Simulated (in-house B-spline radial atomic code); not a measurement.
**Ho⁴⁰⁺: ionisation energy by several methods**

Aim: the ionisation energy of Ho⁴⁰⁺ by several methods, each as the difference of two self-consistent energies (Ho⁴⁰⁺ and the next ion, [Ar] 3d8).

Program: in-house B-spline radial atomic code version 1. Level of theory: scalar-relativistic (X2C), several functionals, spin-polarised; spherical all-electron atom at the radial basis limit. These are calculated values, not measurements, unless marked.

**1. The system**

- element: holmium (Z = 67)
- charge: +40
- electrons: 27
- configuration: [Ar] 3d9
- nucleus: Fermi, rms radius 5.202 fm

Outer shells as boxes (Hund's rule):

[Ar] 3d9
```
[Ar] core
3d [↑↓][↑↓][↑↓][↑↓][↑ ]
```

Where spins are not typed, each open shell is filled with up spins first.

**2. PBE, a GGA**

Settings, as recorded:

```ini
Z = 67
electrons = 27.0
configuration = [Ar] 3d9
hamiltonian = x2c
method = pbe,pbe
spin_polarised = True
nucleus = fermi
rms_radius = 5.2022
mass_number = 165
atomic_mass = 164.930329116
speed_of_light = 137.035999084
```

From the run's result record (rounded, not every field):

```text
{
  "status": "converged",
  "scf [iteration, energy, orbital gradient]": [
    [1, -11482.0112829, 6.19],
    [2, -11552.0425155, 1.28],
    [3, -11554.9458214, 0.506],
    [4, -11555.4074758, 0.198],
    [5, -11555.4878743, 0.0432],
    [6, -11555.4919567, 0.000257],
    [7, -11555.4919568, 1.58e-06],
    [8, -11555.4919568, 1.43e-08]
  ],
  "energy [hartree]": {"total": -11555.4919568, "kinetic": 12803.7710439, "nuclear": -26452.6775375, "coulomb": 2299.70308337, "xc": -206.288546593},
  "orbitals [hartree, bohr; first row names the columns]": [
    ["name", "occ", "eps", "<r>", "<r^2>", "<1/r>", "r_max"],
    ["1s up", 1.0, -2103.7242, 0.019993, 0.00055534, 82.117, 0.012232],
    ["1s down", 1.0, -2103.7229, 0.019993, 0.00055534, 82.117, 0.012232],
    ["2s up", 1.0, -408.54741, 0.087148, 0.0090304, 19.074, 0.074374],
    ["2s down", 1.0, -408.4126, 0.087131, 0.0090269, 19.079, 0.074363],
    ["2p up", 3.0, -370.6836, 0.077335, 0.0073127, 16.596, 0.059999],
    ["2p down", 3.0, -370.57879, 0.077315, 0.0073088, 16.6, 0.059988],
    ["3s up", 1.0, -139.74891, 0.22375, 0.057222, 7.0484, 0.20849],
    ["3s down", 1.0, -139.60131, 0.22384, 0.057269, 7.0435, 0.20853],
    ["3p up", 3.0, -128.09363, 0.22117, 0.056632, 6.3709, 0.20393],
    ["3p down", 3.0, -127.94342, 0.22128, 0.056689, 6.3663, 0.20398],
    ["3d up", 5.0, -113.68362, 0.19932, 0.046266, 5.9865, 0.1652],
    ["3d down", 4.0, -113.49787, 0.19946, 0.046338, 5.9832, 0.16529]
  ],
  "sum_r [bohr^k]": {"-1": 408.1446, "1": 4.247614, "2": 0.9341715},
  "radius_at_0.001 [bohr]": 0.7253,
  "radius_enclosing [bohr]": {"0.5": 0.1474, "0.9": 0.2869, "0.99": 0.4133},
  "slater [hartree]": {
    "F0(3p up,3p up)": 4.0675,
    "F2(3p up,3p up)": 2.0331,
    "F0(3p up,3p down)": 4.0664,
    "F2(3p up,3p down)": 2.0327,
    "F0(3p up,3d up)": 4.2413,
    "F2(3p up,3d up)": 2.0373,
    "G1(3p up,3d up)": 2.216,
    "G3(3p up,3d up)": 1.4681,
    "F0(3p up,3d down)": 4.24,
    "F2(3p up,3d down)": 2.0369,
    "F0(3p down,3p down)": 4.0653,
    "F2(3p down,3p down)": 2.0323,
    "F0(3p down,3d up)": 4.2401,
    "F2(3p down,3d up)": 2.0367,
    "F0(3p down,3d down)": 4.2388,
    "F2(3p down,3d down)": 2.0363,
    "G1(3p down,3d down)": 2.216,
    "G3(3p down,3d down)": 1.4677,
    "F0(3d up,3d up)": 4.5412,
    "F2(3d up,3d up)": 2.3227,
    "F4(3d up,3d up)": 1.4964,
    "F0(3d up,3d down)": 4.5396,
    "F2(3d up,3d down)": 2.3216,
    "F4(3d up,3d down)": 1.4957,
    "F0(3d down,3d down)": 4.5379,
    "F2(3d down,3d down)": 2.3205,
    "F4(3d down,3d down)": 1.4949
  },
  "ionisation_energy [hartree]": 115.526723
}
```

Run time: 0.18 s. Hardware: 1 thread, shared host.

The run also solves the next ion with the same method; the record keeps the difference, ionisation_energy. radius_at_0.001 is where the density falls to 0.001 electrons per bohr³.

Radial density 4πr²n(r) and radial functions P(r) = rR(r):

```csv
r (bohr),4πr²n,3p down,3d down
0.00135,11.87,0.0141,0.0001
0.00188,18.47,0.0236,0.0002
0.00263,28.17,0.0403,0.0004
0.00368,41.41,0.0689,0.0009
0.00515,57.78,0.1173,0.0023
0.00720,74.91,0.1976,0.0056
0.0101,88.13,0.3278,0.0137
0.0141,91.41,0.5224,0.0326
0.0197,84.24,0.7917,0.0757
0.0275,77.80,1.1068,0.1687
0.0384,88.92,1.3638,0.3554
0.0537,112.2,1.3458,0.6938
0.0751,111.5,0.7784,1.2143
0.105,85.53,-0.4116,1.8329
0.147,85.86,-1.7619,2.2741
0.205,88.93,-2.3505,2.1710
0.287,44.30,-1.7632,1.4558
0.401,7.420,-0.7252,0.6053
0.560,0.2958,-0.1398,0.1294
0.783,0.001646,-0.0095,0.0107
```

Clear maxima of the radial density (full grid of the record): 0.014, 0.064, 0.17 bohr.

**3. LDA (VWN5)**

Changes to the settings of step 2:

```diff
@@ -4,3 +4,3 @@
 hamiltonian = x2c
-method = pbe,pbe
+method = lda,vwn
 spin_polarised = True
```

From the record:

```text
{
  "status": "converged",
  "iterations": 8,
  "energy [hartree]": {"total": -11546.3403428, "kinetic": 12788.8860117, "nuclear": -26437.2581376, "coulomb": 2299.07997967, "xc": -197.048196578},
  "orbitals [hartree, bohr; first row names the columns]": [
    ["name", "occ", "eps", "<r>"],
    ["1s up", 1.0, -2101.6654, 0.020011],
    ["1s down", 1.0, -2101.661, 0.020011],
    ["2s up", 1.0, -408.24391, 0.087215],
    ["2s down", 1.0, -408.10586, 0.087201],
    ["2p up", 3.0, -370.59361, 0.077358],
    ["2p down", 3.0, -370.48265, 0.07734],
    ["3s up", 1.0, -139.62324, 0.22394],
    ["3s down", 1.0, -139.47646, 0.22403],
    ["3p up", 3.0, -128.035, 0.22126],
    ["3p down", 3.0, -127.88676, 0.22137],
    ["3d up", 5.0, -113.6676, 0.19931],
    ["3d down", 4.0, -113.48831, 0.19944]
  ],
  "sum_r [bohr^k]": {"-1": 407.8794, "1": 4.248713, "2": 0.9346887},
  "ionisation_energy [hartree]": 115.519806
}
```

It took 0.16 s on 1 thread, shared host.

**4. OLYP, a GGA**

Changes to the settings of step 3:

```diff
@@ -4,3 +4,3 @@
 hamiltonian = x2c
-method = lda,vwn
+method = optx,lyp
 spin_polarised = True
```

From the record:

```text
{
  "status": "converged",
  "iterations": 8,
  "energy [hartree]": {"total": -11558.5129995, "kinetic": 12806.3638034, "nuclear": -26456.4270154, "coulomb": 2300.93849946, "xc": -209.388287028},
  "orbitals [hartree, bohr; first row names the columns]": [
    ["name", "occ", "eps", "<r>"],
    ["1s up", 1.0, -2103.5577, 0.019997],
    ["1s down", 1.0, -2103.5555, 0.019996],
    ["2s up", 1.0, -408.81348, 0.087149],
    ["2s down", 1.0, -408.66693, 0.087129],
    ["2p up", 3.0, -370.97434, 0.077334],
    ["2p down", 3.0, -370.86046, 0.077311],
    ["3s up", 1.0, -139.91381, 0.22361],
    ["3s down", 1.0, -139.75823, 0.2237],
    ["3p up", 3.0, -128.26274, 0.22099],
    ["3p down", 3.0, -128.10347, 0.22111],
    ["3d up", 5.0, -113.88148, 0.19911],
    ["3d down", 4.0, -113.68173, 0.19926]
  ],
  "sum_r [bohr^k]": {"-1": 408.1959, "1": 4.244386, "2": 0.9325104},
  "ionisation_energy [hartree]": 115.705972
}
```

Run time: 0.17 s. Hardware: 1 thread, shared host.

**5. The ladder**

| method | rung | total energy (hartree) | ΔSCF (eV) | −ε highest (eV) | ΔSCF less tabulated (eV) |
| --- | --- | --- | --- | --- | --- |
| LDA (VWN5) | LDA | -11546.3403 | 3143.45 | 3088.17 (3d down) | +18.45 |
| PBE | GGA | -11555.4920 | 3143.64 | 3088.43 (3d down) | +18.64 |
| OLYP | GGA | -11558.5130 | 3148.52 | 3093.44 (3d down) | +23.52 |

**Reading.** The tabulated ionisation energy is 3125 ± 4 eV (tabulated theoretical; NIST Atomic Spectra Database). LDA (VWN5) comes nearest (+18.45 eV) and OLYP is farthest (+23.52 eV, 0.75 %). All methods miss on the same side by much the same amount, which points to something that they share. Relativistic terms that these runs lack can be as large as the gaps between close methods, so the nearest may be so by luck. PBE is off by +18.64 eV. Spin-orbit coupling is left out. Open shells are averaged (over orientations, and over spins where the run is restricted), while tables refer to the lowest levels.

Members of this set that are not shown: 4 used exact exchange with fractional occupations of an open shell, which is unsound here.

What each method cost (CPU seconds, one thread, shared host; runs marked * also made radial tables):

| method | CPU time | miss (eV) |
| --- | --- | --- |
| LDA (VWN5) | 0.15 s | +18.45 |
| OLYP | 0.17 s | +23.52 |
| PBE* | 0.18 s | +18.64 |
